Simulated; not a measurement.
# GaP: a line through a two-coordinate scan

Aim: follow the energy of GaP (P6_3mc, No. 186; 4 atoms in the cell) along one coordinate, volume per atom at fixed shape, with the other held at shift of Ga1 along [0 0 1] = 0.191 Å.

Computed with an electronic-structure code (DFT PBE, scalar-relativistic, plane waves, PAW, unless a step's input says otherwise).

19 further runs of the same task are left out: 19 set aside as unsound or not needed.

## (1) The starting structure

Symmetry: P6_3mc, No. 186, hexagonal system. Conventional cell: a = 3.881 Å, b = 3.881 Å, c = 6.394 Å, α = 90.00°, β = 90.00°, γ = 120.00°. Ga (site symmetry 3m) is surrounded by 4 P at 2.38 to 2.39 Å. P (site symmetry 3m) has 4 Ga at 2.38 to 2.39 Å as nearest neighbours.

Coordinates:

```cif
data_structure
_symmetry_space_group_name_H-M 'P6_3mc'
_symmetry_Int_Tables_number 186
_cell_length_a 3.8815
_cell_length_b 3.8815
_cell_length_c 6.3943
_cell_angle_alpha 90.000
_cell_angle_beta 90.000
_cell_angle_gamma 120.000
_cell_volume 83.43
loop_
_atom_site_label
_atom_site_type_symbol
_atom_site_symmetry_multiplicity
_atom_site_Wyckoff_symbol
_atom_site_fract_x
_atom_site_fract_y
_atom_site_fract_z
_atom_site_occupancy
Ga1 Ga 2 b 0.66667 0.33333 0.49995 1
P1 P 2 b 0.66667 0.33333 0.87405 1
```

It goes back to an entry of the Materials Project, which need not be the stable form.

It is the result of an earlier relaxation at this level (volume 20.86 Å³/atom; gap on the mesh: 1.29 eV).

## (2) The scan

Atoms count from 1 in the order of the input.

The energy is mapped over a free internal coordinate and the cell.

First coordinate, shift of Ga1 along [0 0 1], its symmetry partners moved as symmetry demands (measured in the relaxed cell): 7 values from −0.286 Å. Second coordinate, volume per atom at fixed shape: 7 values from 17.94 to 23.78 Å³.

Nothing else is relaxed (all other coordinates fixed). Energies count from the relaxed crystal. Points are written as (first, second).

## (3) Point (0.191 Å, 17.94 Å³)

Input file input.yaml:

```yaml
crystal:
  lattice:
    - [3.6911557635, 0.0, 0.0]
    - [-1.8455778817, 3.1966346605, 0.0]
    - [0.0, 0.0, 6.0807118385]
  atoms:
    - { symbol: Ga, position: [0.6666666667, 0.3333333333, 0.5297738669] }
    - { symbol: Ga, position: [0.3333333333, 0.6666666667, 1.0297738669] }
    - { symbol: P, position: [0.6666666667, 0.3333333333, 0.8740497316] }
    - { symbol: P, position: [0.3333333333, 0.6666666667, 0.3740497316] }
basis:
  ecutwfc: 420
kpoints:
  mp_grid: { grid: [9, 9, 4] }
hamiltonian:
  xc: pbe
  pseudopotentials: { kind: paw, paw: { folder: soft_1 } }
scf:
  occupations: { method: gaussian, width: 0.05 }
output:
  forces: true
  stress: true
  eigenvalues: true
```

Run with:

```console
$ dft run input.yaml --threads 1 --pin off --max-ram 2048MiB --backend cpu --events-out ev --progress --plain --runs-dir out
```

Log, shortened:

```text
Warning: RAYON_NUM_THREADS=1 ignored (pool sized by the plan → 1); use --threads N
[...]
Pseudopotentials: kind: paw
Pseudopotential: Ga, paw, valence charge 13, recommended cutoff 420 eV (normal), <dir>
Pseudopotential: P, paw, valence charge 5, recommended cutoff 420 eV (normal), <dir>
Functional definition: PBE
[...]
Crystal: 4 atoms, lattice volume = 71.748 Å³
Basis set: ecut = 420 eV, 1389 PW (Γ), exchange–correlation on 50×50×90 points (8 copies of the dense FFT grid, shifted against one another)
Bands: 22, of which v1, the nominal top of the filled ones, is band 18 counted from 1 (17 counted from 0)
Symmetry: 12 space group operations
Space group: P63mc (ITA 186), of the structure as read, at distance tolerance 4.2e-5 Å
k-points: 36 of 324 (time reversal used)
[...]
SCF iter   1: F=—  HF=-9078.449817 eV  |F-HF|=—  |Δ(HF+E_count)|=         —  Δρ=5.08e-2  dr2=1.65e0  ethr=3.10e-3  ⟨swp⟩=6.9  Hψ=4149  notcnv=0
[...]
SCF iter   8: F=-9078.051813 eV  HF=-9078.051813 eV  |F-HF|=6.95e-8  |Δ(HF+E_count)|=   2.69e-6  Δρ=6.96e-6  dr2=3.62e-8  ethr=2.78e-10  ⟨swp⟩=8.5  Hψ=4124  notcnv=0
[...]
SCF converged after 8 iterations
Free energy (F): -9078.051813 eV
[...]
E sigma→0 (E₀):  -9078.051813 eV
Fermi energy:    9.535864 eV
[...]
--- Forces (eV/Å), atoms counted from 1 ---
  atom   1  Ga     0.00000000     0.00000000    -3.26108128
  atom   2  Ga     0.00000000    -0.00000000    -3.26108128
  atom   3  P     -0.00000000    -0.00000000     3.26108888
  atom   4  P     -0.00000000     0.00000000     3.26108888
[...]
--- Stress (GPa, compression-positive) ---
       10.035066      -0.000000      -0.000000
       -0.000000      10.035066       0.000000
       -0.000000       0.000000      33.879301
  P = ⅓ Tr σ = 17.9831 GPa (179.831 kbar)
--- Band table (eV; the first three rows and the last of 36) ---
  k-point 0: bands = ["-6.3849", "-6.3329", "-6.1582", "-6.1582", "-6.1203", "-6.1203", "-6.0637", "-6.0637", "-6.0425", "-6.0425", "-4.7377", "-2.0783", "0.6280", "7.4106", "7.4106", "7.8909", "9.0980", "9.0980", "10.8313", "11.6455", "12.3150", "12.3150"]
[...]
```

Wall time 13 s (1 thread of Arm Neoverse N1, shared host); peak memory 0.35 GiB.

On the map this point reads 260 meV/atom.

## (4) Point (0.191 Å, 18.91 Å³)

input.yaml: that of step 3 with these lines changed.

```diff
@@ -2,5 +2,5 @@
   lattice:
-    - [3.6911557635, 0.0, 0.0]
-    - [-1.8455778817, 3.1966346605, 0.0]
-    - [0.0, 0.0, 6.0807118385]
+    - [3.7567930165, 0.0, 0.0]
+    - [-1.8783965082, 3.253478189, 0.0]
+    - [0.0, 0.0, 6.1888409034]
   atoms:
```

Run with:

```console
$ dft run input.yaml --threads 1 --pin off --max-ram 2048MiB --backend cpu --events-out ev --progress --plain --runs-dir out
```

Log, shortened:

```text
Warning: RAYON_NUM_THREADS=1 ignored (pool sized by the plan → 1); use --threads N
[...]
[... 4 set-up lines as earlier in the session ...]
[...]
Crystal: 4 atoms, lattice volume = 75.644 Å³
Basis set: ecut = 420 eV, 1509 PW (Γ), exchange–correlation on 54×54×90 points (8 copies of the dense FFT grid, shifted against one another)
Bands: 22, of which v1, the nominal top of the filled ones, is band 18 counted from 1 (17 counted from 0)
[... 2 set-up lines as earlier in the session ...]
k-points: 36 of 324 (time reversal used)
[...]
SCF iter   1: F=—  HF=-9078.769679 eV  |F-HF|=—  |Δ(HF+E_count)|=         —  Δρ=4.89e-2  dr2=1.57e0  ethr=3.10e-3  ⟨swp⟩=6.7  Hψ=4220  notcnv=0
[...]
SCF iter   8: F=-9078.400092 eV  HF=-9078.400092 eV  |F-HF|=8.47e-8  |Δ(HF+E_count)|=   3.18e-6  Δρ=6.89e-6  dr2=3.75e-8  ethr=2.78e-10  ⟨swp⟩=8.6  Hψ=4133  notcnv=0
[...]
SCF converged after 8 iterations
Free energy (F): -9078.400092 eV
[...]
E sigma→0 (E₀):  -9078.400092 eV
Fermi energy:    8.889377 eV
[...]
--- Forces (eV/Å), atoms counted from 1 ---
  atom   1  Ga    -0.00000000    -0.00000000    -2.93196641
  atom   2  Ga    -0.00000000     0.00000000    -2.93196641
  atom   3  P      0.00000000     0.00000000     2.93198094
  atom   4  P      0.00000000    -0.00000000     2.93198094
[...]
--- Stress (GPa, compression-positive) ---
        4.665745       0.000000       0.000000
        0.000000       4.665745       0.000000
        0.000000       0.000000      23.548889
  P = ⅓ Tr σ = 10.9601 GPa (109.601 kbar)
--- Band table (eV; the first three rows and the last of 36) ---
[... band rows left out ...]
[...]
```

It took 13 s on 1 thread of Arm Neoverse N1, shared host; peak memory 0.35 GiB.

Energy on the map's scale: 173 meV/atom.

## (5) The run at (0.191 Å, 19.88 Å³)

input.yaml: that of step 4 with these lines changed.

```diff
@@ -2,5 +2,5 @@
   lattice:
-    - [3.7567930165, 0.0, 0.0]
-    - [-1.8783965082, 3.253478189, 0.0]
-    - [0.0, 0.0, 6.1888409034]
+    - [3.8201494591, 0.0, 0.0]
+    - [-1.9100747295, 3.3083464778, 0.0]
+    - [0.0, 0.0, 6.293212622]
   atoms:
```

Run with:

```console
$ dft run input.yaml --threads 1 --pin off --max-ram 2048MiB --backend cpu --events-out ev --progress --plain --runs-dir out
```

Log, shortened:

```text
[...]
SCF converged after 8 iterations
Free energy (F): -9078.597464 eV
[...]
E sigma→0 (E₀):  -9078.597464 eV
Fermi energy:    8.291741 eV
[...]
--- Forces (eV/Å), atoms counted from 1 ---
  atom   1  Ga    -0.00000000    -0.00000000    -2.64513328
  atom   2  Ga     0.00000000     0.00000000    -2.64513328
  atom   3  P      0.00000000     0.00000000     2.64514815
  atom   4  P     -0.00000000    -0.00000000     2.64514815
[...]
--- Stress (GPa, compression-positive) ---
        0.560672       0.000000       0.000000
        0.000000       0.560672      -0.000000
        0.000000      -0.000000      15.436922
  P = ⅓ Tr σ = 5.5194 GPa (55.194 kbar)
--- Band table (eV; the first three rows and the last of 36) ---
  k-point 0: bands = ["-7.4914", "-7.4478", "-7.3311", "-7.3311", "-7.3068", "-7.3068", "-7.2620", "-7.2620", "-7.2437", "-7.2437", "-5.3229", "-3.0029", "-0.1452", "6.1979", "6.1979", "6.5153", "7.6823", "7.6823", "9.2153", "9.3513", "10.9656", "10.9656"]
[...]
```

Wall time 12 s (1 thread of Arm Neoverse N1, shared host); peak memory 0.31 GiB.

Energy on the map's scale: 124 meV/atom.

## (6) Grid point (0.191 Å, 20.86 Å³)

input.yaml: that of step 5 with these lines changed.

```diff
@@ -2,5 +2,5 @@
   lattice:
-    - [3.8201494591, 0.0, 0.0]
-    - [-1.9100747295, 3.3083464778, 0.0]
-    - [0.0, 0.0, 6.293212622]
+    - [3.8814911334, 0.0, 0.0]
+    - [-1.9407455667, 3.3614699261, 0.0]
+    - [0.0, 0.0, 6.3942652649]
   atoms:
```

Run with:

```console
$ dft run input.yaml --threads 1 --pin off --max-ram 2048MiB --backend cpu --events-out ev --progress --plain --runs-dir out
```

Log, shortened:

```text
Warning: RAYON_NUM_THREADS=1 ignored (pool sized by the plan → 1); use --threads N
[...]
[... 4 set-up lines as earlier in the session ...]
[...]
Crystal: 4 atoms, lattice volume = 83.429 Å³
Basis set: ecut = 420 eV, 1665 PW (Γ), exchange–correlation on 54×54×90 points (8 copies of the dense FFT grid, shifted against one another)
Bands: 22, of which v1, the nominal top of the filled ones, is band 18 counted from 1 (17 counted from 0)
[... 1 set-up line as earlier in the session ...]
Space group: P63mc (ITA 186), of the structure as read, at distance tolerance 4.4e-5 Å
k-points: 36 of 324 (time reversal used)
[...]
SCF iter   1: F=—  HF=-9078.996586 eV  |F-HF|=—  |Δ(HF+E_count)|=         —  Δρ=4.55e-2  dr2=1.45e0  ethr=3.10e-3  ⟨swp⟩=6.5  Hψ=4112  notcnv=0
[...]
SCF iter   8: F=-9078.678110 eV  HF=-9078.678110 eV  |F-HF|=7.86e-8  |Δ(HF+E_count)|=   3.94e-6  Δρ=6.47e-6  dr2=3.37e-8  ethr=2.78e-10  ⟨swp⟩=8.8  Hψ=4224  notcnv=0
[...]
SCF converged after 8 iterations
Free energy (F): -9078.678110 eV
[...]
E sigma→0 (E₀):  -9078.678110 eV
Fermi energy:    7.679971 eV
[...]
--- Forces (eV/Å), atoms counted from 1 ---
  atom   1  Ga    -0.00000000     0.00000000    -2.39329176
  atom   2  Ga    -0.00000000    -0.00000000    -2.39329176
  atom   3  P      0.00000000    -0.00000000     2.39330470
  atom   4  P      0.00000000     0.00000000     2.39330470
[...]
--- Stress (GPa, compression-positive) ---
       -2.577274       0.000000       0.000000
        0.000000      -2.577274       0.000000
        0.000000       0.000000       9.042327
  P = ⅓ Tr σ = 1.2959 GPa (12.959 kbar)
--- Band table (eV; the first three rows and the last of 36) ---
[... band rows left out ...]
[...]
```

Run time: 12 s. Hardware: 1 thread of Arm Neoverse N1, shared host; peak memory 0.32 GiB.

That is 103 meV/atom from the zero.

## (7) Point (0.191 Å, 21.83 Å³)

input.yaml: that of step 6 with these lines changed.

```diff
@@ -2,5 +2,5 @@
   lattice:
-    - [3.8814911334, 0.0, 0.0]
-    - [-1.9407455667, 3.3614699261, 0.0]
-    - [0.0, 0.0, 6.3942652649]
+    - [3.9409746949, 0.0, 0.0]
+    - [-1.9704873474, 3.4129842014, 0.0]
+    - [0.0, 0.0, 6.4922569021]
   atoms:
```

Run with:

```console
$ dft run input.yaml --threads 1 --pin off --max-ram 2048MiB --backend cpu --events-out ev --progress --plain --runs-dir out
```

Log, shortened:

```text
[...]
SCF converged after 8 iterations
Free energy (F): -9078.668126 eV
[...]
E sigma→0 (E₀):  -9078.668126 eV
Fermi energy:    6.978922 eV
[...]
--- Forces (eV/Å), atoms counted from 1 ---
  atom   1  Ga    -0.00000000     0.00000000    -2.17092544
  atom   2  Ga    -0.00000000    -0.00000000    -2.17092544
  atom   3  P      0.00000000    -0.00000000     2.17092436
  atom   4  P      0.00000000     0.00000000     2.17092436
[...]
--- Stress (GPa, compression-positive) ---
       -4.964701       0.000000       0.000000
        0.000000      -4.964701       0.000000
        0.000000       0.000000       3.998365
  P = ⅓ Tr σ = -1.9770 GPa (-19.770 kbar)
--- Band table (eV; the first three rows and the last of 36) ---
  k-point 0: bands = ["-8.4517", "-8.4182", "-8.3398", "-8.3398", "-8.3249", "-8.3249", "-8.2872", "-8.2872", "-8.2710", "-8.2710", "-5.8012", "-3.7686", "-0.7878", "5.2059", "5.2059", "5.4007", "6.5256", "6.5256", "7.4304", "7.8749", "9.8380", "9.8380"]
[...]
```

Wall time 13 s (1 thread of Arm Neoverse N1, shared host); peak memory 0.32 GiB.

Energy on the map's scale: 106 meV/atom.

(Continued in part 2 of 2.)
